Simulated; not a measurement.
# HfO2: Ta on a Hf site, part 3 of 3

Aim: put Ta on a Hf site into a supercell of HfO2 (P2_12_12 host), relax it, and see where its spin, its levels and any extra charge sit.

DFT PBE, scalar-relativistic, plane waves, PAW. Earlier steps stand in the parts before.

## 5. Energy-resolved densities of the defect cell

input.yaml reads:

```yaml
crystal:
  lattice:
    - [-5.080319, 5.164867, 4.890884]
    - [5.080319, -5.164867, 4.890884]
    - [5.080319, 5.164867, -4.890884]
  atoms:
    - { symbol: Ta, position: [0.0158444343, 0.0065400374, 0.2896508996], spin: 0.22 }
    - { symbol: Hf, position: [0.5059778191, 0.5056181335, 0.2818723772] }
    - { symbol: Hf, position: [0.5023141055, 0.0008080553, 0.7768676295] }
    - { symbol: Hf, position: [0.0027554651, 0.5006843587, 0.7742627031], spin: 0.01 }
    - { symbol: Hf, position: [0.7448264377, 0.0221713283, 0.4955660506] }
    - { symbol: Hf, position: [0.2455871229, 0.5224954283, 0.4953751543] }
    - { symbol: Hf, position: [0.2432296747, 0.0253410682, 1.002412702], spin: 0.01 }
    - { symbol: Hf, position: [0.7440211685, 0.52434108, 0.9978759249] }
    - { symbol: Hf, position: [0.7220548987, 0.2232533845, 0.21751588] }
    - { symbol: Hf, position: [0.2200112305, 0.7282980149, 0.2150083469], spin: 0.02 }
    - { symbol: Hf, position: [0.2246379941, 0.2280683052, 0.7276200406], spin: 0.01 }
    - { symbol: Hf, position: [0.7270820446, 0.7275641098, 0.7250225026] }
    - { symbol: Hf, position: [0.0239933514, 0.2508856014, 0.0039480704] }
    - { symbol: Hf, position: [0.5268613238, 0.7483548841, 0.0031634719] }
    - { symbol: Hf, position: [0.5252480878, 0.244728069, 0.4995143312], spin: 0.01 }
    - { symbol: Hf, position: [0.0274234197, 0.7446513108, 0.5019795685] }
    - { symbol: O, position: [0.9585137113, 0.460637125, -0.0017090558] }
    - { symbol: O, position: [0.4588107098, 0.9597813281, -0.0002809103] }
    - { symbol: O, position: [0.460432417, 0.4596752907, 0.5001131935] }
    - { symbol: O, position: [0.96284022, 0.96083902, 0.4988923853] }
    - { symbol: O, position: [0.2878835735, 0.2899519932, 0.003666485] }
    - { symbol: O, position: [0.7978529965, 0.7947725884, 0.0078361071] }
    - { symbol: O, position: [0.7872108916, 0.2870617067, 0.496674474] }
    - { symbol: O, position: [0.2887582191, 0.7894973709, 0.4978098883] }
    - { symbol: O, position: [0.7620250728, 0.0059993897, 0.2486335653], spin: 0.01 }
    - { symbol: O, position: [0.2572417531, 0.5100390417, 0.2503243245] }
    - { symbol: O, position: [0.2520511858, 0.0027613391, 0.7520287389] }
    - { symbol: O, position: [0.7506775453, 0.5012474977, 0.7480369649] }
    - { symbol: O, position: [0.4946529942, 0.2464990274, 0.2501703023] }
    - { symbol: O, position: [0.9934223586, 0.7458888607, 0.2504730651], spin: 0.01 }
    - { symbol: O, position: [0.9929987891, 0.2435499321, 0.7488779849] }
    - { symbol: O, position: [0.4963509196, 0.7444968893, 0.7503732361] }
    - { symbol: O, position: [0.2776999627, 0.1031143868, 0.49422031], spin: 0.01 }
    - { symbol: O, position: [0.782643983, 0.6051068616, 0.4947421167] }
    - { symbol: O, position: [0.775223458, 0.1019919517, 0.9860528596] }
    - { symbol: O, position: [0.277815793, 0.6008594002, 0.9863768548] }
    - { symbol: O, position: [0.9693570981, 0.4575066743, 0.3190348503] }
    - { symbol: O, position: [0.4726550639, 0.9582384084, 0.3190253703], spin: 0.01 }
    - { symbol: O, position: [0.4708610161, 0.4626041513, 0.8256047803] }
    - { symbol: O, position: [0.9711909263, 0.9660778677, 0.8289164869] }
    - { symbol: O, position: [0.6100990887, 0.2887133576, 0.0079318696] }
    - { symbol: O, position: [0.1045046462, 0.7776695992, -0.008767049], spin: 0.02 }
    - { symbol: O, position: [0.1143586857, 0.285167226, 0.5085171402] }
    - { symbol: O, position: [0.6161829009, 0.7906312505, 0.513312205] }
    - { symbol: O, position: [0.1289690065, 0.1522676613, 0.1833301717], spin: 0.02 }
    - { symbol: O, position: [0.6364830777, 0.6489594175, 0.1785774074] }
    - { symbol: O, position: [0.6338527213, 0.1436249741, 0.6722758381] }
    - { symbol: O, position: [0.1386096854, 0.6404330286, 0.670287681] }
magnetization:
  spin_polarized: true
basis:
  ecutwfc: 420
  fft_grid_basis: typed
kpoints:
  mp_grid: { grid: [2, 2, 2] }
hamiltonian:
  xc: pbe
  pseudopotentials: { kind: paw }
scf:
  occupations: { method: gaussian, width: 0.05 }
  n_extra_bands: 18
output:
  forces: true
  stress: false
  eigenvalues: true
  bader: false
  write_density: false
  volumetric_format: npy
  populations: true
  band_densities:
    - { e_range: [-0.71, -0.1] }
    - { e_range: [0.1, 0.71] }
    - { e_range: [-0.29, -0.08] }
  dos:
    e_range: [-30, 8]
    de: 0.02
    method: { smearing: { sigma: 0.03, scheme: gaussian } }
    projected: { site_lists: { Hf: [Hf], O: [O], Ta: [Ta] } }
checkpoint:
  read: start.run
  write: ck
  compress: false
  write_wavefunctions: false
  write_every: 100000
```

Started as:

```console
$ dft run input.yaml --threads 4 --pin off --max-ram 10240MiB --backend cpu --events-out ev --progress --plain --runs-dir out
```

What it wrote (excerpt; [...] marks lines left out):

```text
Warning: the band count 316 (scf.n_extra_bands) hosts the net moment |M| = 0.3600 μB (N_el = 595) but caps the reachable moment at 2·n_bands − N_el = 37.0000 μB, below the 358 bands that the automatic rule leaves for it — a moment growing past the seed, or the majority channel's smearing [...]
Warning: checkpoint.read: spin seed differs: saved c6b0a08f10eb…, current 8892ea018f6a…; the loaded state replaces the seed-built initial guess (but the starting_ns of a DFT+U solve that opens without the state's occupation matrices), so the run may converge into the producing seed's [...]
Warning: RAYON_NUM_THREADS=4 ignored (pool sized by the plan → 4); use --threads N
[...]
    36      O      6.6738     0.0002
    37      O      6.6692     0.0059
    38      O      6.6669     0.0005
    39      O      6.6673     0.0003
    40      O      6.6733    -0.0002
    41      O      6.6539     0.0174
    42      O      6.6804     0.0035
    43      O      6.6671     0.0006
    44      O      6.6645     0.0186
    45      O      6.6722     0.0001
    46      O      6.6708     0.0005
    47      O      6.6637     0.0000
  spilling = 0.002602 (of n_electrons = 595.000000)
--- Band densities, each state counted as filled ---
  window                                       electrons  max residual (eV)  cut levels
  e_range: [-0.71, -0.1]             1.000000 + 0.000000             1.6e-6           0
  e_range: [0.1, 0.71]               1.250000 + 2.000000             1.7e-6           0
  e_range: [-0.29, -0.08]            1.000000 + 0.000000             1.6e-6           0
```

Wall time 9.5 min (4 threads of Arm Neoverse N1, shared host); peak memory 5 GiB.

A state near the Fermi level.

The state is localised: about 65 % lies on the atoms within 3.2 Å of the site, which are 20 % of all atoms; mostly on the Ta atom at the site (35 %), one O atom 1.9 Å from the site (10 %), one O atom 3.2 Å from the site (under 10 %) and one O atom 2.2 Å from the site (under 10 %). Its character is Ta 5d (50 %), Hf 5d (30 %) and O 2p (15 %). The window holds 1 spin-orbital, filled, all of one spin. The perfect supercell's gap is 3.9 eV at this level.

## 6. Charge state +1 at the neutral geometry

A uniform background compensates the charge; no finite-size correction is applied.

input.yaml reads:

```yaml
crystal:
  lattice:
    - [-5.080319, 5.164867, 4.890884]
    - [5.080319, -5.164867, 4.890884]
    - [5.080319, 5.164867, -4.890884]
  atoms:
    - { symbol: Ta, position: [0.0158444343, 0.0065400374, 0.2896508996], spin: 0.22 }
    - { symbol: Hf, position: [0.5059778191, 0.5056181335, 0.2818723772] }
    - { symbol: Hf, position: [0.5023141055, 0.0008080553, 0.7768676295] }
    - { symbol: Hf, position: [0.0027554651, 0.5006843587, 0.7742627031] }
    - { symbol: Hf, position: [0.7448264377, 0.0221713283, 0.4955660506] }
    - { symbol: Hf, position: [0.2455871229, 0.5224954283, 0.4953751543] }
    - { symbol: Hf, position: [0.2432296747, 0.0253410682, 1.002412702] }
    - { symbol: Hf, position: [0.7440211685, 0.52434108, 0.9978759249] }
    - { symbol: Hf, position: [0.7220548987, 0.2232533845, 0.21751588] }
    - { symbol: Hf, position: [0.2200112305, 0.7282980149, 0.2150083469] }
    - { symbol: Hf, position: [0.2246379941, 0.2280683052, 0.7276200406] }
    - { symbol: Hf, position: [0.7270820446, 0.7275641098, 0.7250225026] }
    - { symbol: Hf, position: [0.0239933514, 0.2508856014, 0.0039480704] }
    - { symbol: Hf, position: [0.5268613238, 0.7483548841, 0.0031634719] }
    - { symbol: Hf, position: [0.5252480878, 0.244728069, 0.4995143312] }
    - { symbol: Hf, position: [0.0274234197, 0.7446513108, 0.5019795685] }
    - { symbol: O, position: [0.9585137113, 0.460637125, -0.0017090558] }
    - { symbol: O, position: [0.4588107098, 0.9597813281, -0.0002809103] }
    - { symbol: O, position: [0.460432417, 0.4596752907, 0.5001131935] }
    - { symbol: O, position: [0.96284022, 0.96083902, 0.4988923853], spin: 0.2 }
    - { symbol: O, position: [0.2878835735, 0.2899519932, 0.003666485] }
    - { symbol: O, position: [0.7978529965, 0.7947725884, 0.0078361071], spin: 0.2 }
    - { symbol: O, position: [0.7872108916, 0.2870617067, 0.496674474] }
    - { symbol: O, position: [0.2887582191, 0.7894973709, 0.4978098883] }
    - { symbol: O, position: [0.7620250728, 0.0059993897, 0.2486335653], spin: 0.2 }
    - { symbol: O, position: [0.2572417531, 0.5100390417, 0.2503243245] }
    - { symbol: O, position: [0.2520511858, 0.0027613391, 0.7520287389] }
    - { symbol: O, position: [0.7506775453, 0.5012474977, 0.7480369649] }
    - { symbol: O, position: [0.4946529942, 0.2464990274, 0.2501703023] }
    - { symbol: O, position: [0.9934223586, 0.7458888607, 0.2504730651], spin: 0.2 }
    - { symbol: O, position: [0.9929987891, 0.2435499321, 0.7488779849] }
    - { symbol: O, position: [0.4963509196, 0.7444968893, 0.7503732361] }
    - { symbol: O, position: [0.2776999627, 0.1031143868, 0.49422031], spin: 0.2 }
    - { symbol: O, position: [0.782643983, 0.6051068616, 0.4947421167] }
    - { symbol: O, position: [0.775223458, 0.1019919517, 0.9860528596] }
    - { symbol: O, position: [0.277815793, 0.6008594002, 0.9863768548] }
    - { symbol: O, position: [0.9693570981, 0.4575066743, 0.3190348503] }
    - { symbol: O, position: [0.4726550639, 0.9582384084, 0.3190253703] }
    - { symbol: O, position: [0.4708610161, 0.4626041513, 0.8256047803] }
    - { symbol: O, position: [0.9711909263, 0.9660778677, 0.8289164869] }
    - { symbol: O, position: [0.6100990887, 0.2887133576, 0.0079318696] }
    - { symbol: O, position: [0.1045046462, 0.7776695992, -0.008767049] }
    - { symbol: O, position: [0.1143586857, 0.285167226, 0.5085171402] }
    - { symbol: O, position: [0.6161829009, 0.7906312505, 0.513312205] }
    - { symbol: O, position: [0.1289690065, 0.1522676613, 0.1833301717], spin: 0.2 }
    - { symbol: O, position: [0.6364830777, 0.6489594175, 0.1785774074] }
    - { symbol: O, position: [0.6338527213, 0.1436249741, 0.6722758381] }
    - { symbol: O, position: [0.1386096854, 0.6404330286, 0.670287681] }
magnetization:
  spin_polarized: true
total_charge: 1
basis:
  ecutwfc: 420
  fft_grid_basis: typed
kpoints:
  mp_grid: { grid: [2, 2, 2] }
hamiltonian:
  xc: pbe
  pseudopotentials: { kind: paw }
scf:
  occupations: { method: gaussian, width: 0.05 }
output:
  forces: true
  stress: false
  eigenvalues: true
  bader: true
  write_density: true
  volumetric_format: npy
  populations: true
```

Started as:

```console
$ dft run input.yaml --threads 4 --pin off --max-ram 10240MiB --backend cpu --events-out ev --progress --plain --runs-dir out
```

What it wrote (excerpt; [...] marks lines left out):

```text
Warning: RAYON_NUM_THREADS=4 ignored (pool sized by the plan → 4); use --threads N
[...]
Pseudopotentials: kind: paw
Pseudopotential: Ta, paw, valence charge 13, recommended cutoff 420 eV (normal), Ta.paw
Pseudopotential: Hf, paw, valence charge 26, recommended cutoff 420 eV (normal), Hf.paw
Pseudopotential: O, paw, valence charge 6, recommended cutoff 420 eV (normal), O.paw
Functional definition: PBE
[...]
Crystal: 48 atoms, lattice volume = 513.331 Å³
Basis set: ecut = 420 eV, 10089 PW (Γ), exchange–correlation on 120×120×120 points (8 copies of the dense FFT grid, shifted against one another)
[...]
WARN: the starting moments were not kept: the SCF closed with an absolute magnetisation of 5.0e-6 μB, where they sum to 1.42 μB in size (7 sites). That is at most 0.1 of that sum. Measured as dr2_m measures the in/out step, that magnetisation stands 1.6e-12 eV from none, at or under the [...]
    34      O     -1.3025     0.0029     0.0000
    35      O     -1.3041     0.0026     0.0000
    36      O     -1.3109     0.0026     0.0000
    37      O     -1.3130     0.0026     0.0000
    38      O     -1.3033     0.0027     0.0000
    39      O     -1.3034     0.0027     0.0000
    40      O     -1.3081     0.0027     0.0000
    41      O     -1.3098     0.0030     0.0000
    42      O     -1.2780     0.0021     0.0000
    43      O     -1.3029     0.0028     0.0000
    44      O     -1.2511     0.0021     0.0000
    45      O     -1.3116     0.0027     0.0000
    46      O     -1.3053     0.0027     0.0000
    47      O     -1.3025     0.0028     0.0000
  estimated error of the sums over rays = 5.4e-4 e
```

Run time: 7.3 min. Hardware: 4 threads of Arm Neoverse N1, shared host; peak memory 4.7 GiB.

Change of density from the neutral defect, for each electron.

Change of density from the neutral defect, for each electron in a lattice plane of the grid's cell (edges 8.74 and 8.74 Å, at 0.006 of the third edge), which holds Ta and Hf and O.

Ten even steps from ' ' (-127.46 × 10⁻³ e/Å³) to '@' (32.33 × 10⁻³ e/Å³):
```
%%%%%%%%################################%%####%%
####%%##########################################
################################################
################################################
##############%%################################
################################################
########%%%%####################################
################################################
%%%%##########################################%%
**##%%################################%%########
%%%%%%%%%%########################%%%%%%####%%%%
%%@@##%%%%%%%%%%##%%%%############%%######%%%%##
++%%##@@%%%%######%%%%####%%############%%%%++  
##%%@@++++****####%%%%##############%%####%%--  
%%**  ..==++**####%%%%############**%%--##@@@@@@
@@##==++******######################@@####%%##**
%%%%##########################################%%
%%%%%%%%%%##########%%######################%%%%
########%%%%####%%%%##################%%%%######
######%%%%%%######%%####%%##############%%######
```
Columns run along the first of these edges and rows up along the second, over one cell in 24 and 20 even steps from the bottom left corner. Atoms in the plane (fractional): Ta at (0.02, 0.29), Hf at (0.50, 0.78), Hf at (0.74, 0.50), O at (0.76, 0.25), O at (0.25, 0.75).

*Where does the charge come from or go?*

The hole is partly localised: about 40 % lies on the atoms within 3.2 Å of the site, which are 20 % of all atoms; the largest shares are on the Ta atom at the site (15 %) and one O atom 1.9 Å from the site (under 10 %).
The moment goes from 1.0 to 0.0 μB.

## 7. Summary of results

This closing draws on all 3 parts.

| quantity | value |
| --- | --- |
| gap of the perfect supercell on its mesh | 3.86 eV |
| neutral defect | moment 1.00 μB, largest force 0.03 eV/Å |
| charge +1 | moment 0.00 μB, largest force 2.01 eV/Å |

What this shows: The supercell carries 1.0 μB. The unpaired spin is localised: about 65 % lies on the atoms within 3.2 Å of the site, which are 20 % of all atoms; mostly on the Ta atom at the site (40 %), one O atom 1.9 Å from the site (under 10 %), one O atom 3.2 Å from the site (under 10 %) and one Hf atom 3.6 Å from the site (under 10 %). The state is localised: about 65 % lies on the atoms within 3.2 Å of the site, which are 20 % of all atoms; mostly on the Ta atom at the site (35 %), one O atom 1.9 Å from the site (10 %), one O atom 3.2 Å from the site (under 10 %) and one O atom 2.2 Å from the site (under 10 %). Its character is Ta 5d (50 %), Hf 5d (30 %) and O 2p (15 %). The hole is partly localised: about 40 % lies on the atoms within 3.2 Å of the site, which are 20 % of all atoms; the largest shares are on the Ta atom at the site (15 %) and one O atom 1.9 Å from the site (under 10 %). The moment goes from 1.0 to 0.0 μB. In a cell this small the defect feels its images, so levels broaden into bands. A semilocal functional narrows the host's gap and tends to spread defect states. Spin-orbit coupling is left out, which matters for the bands of Hf, Ta.
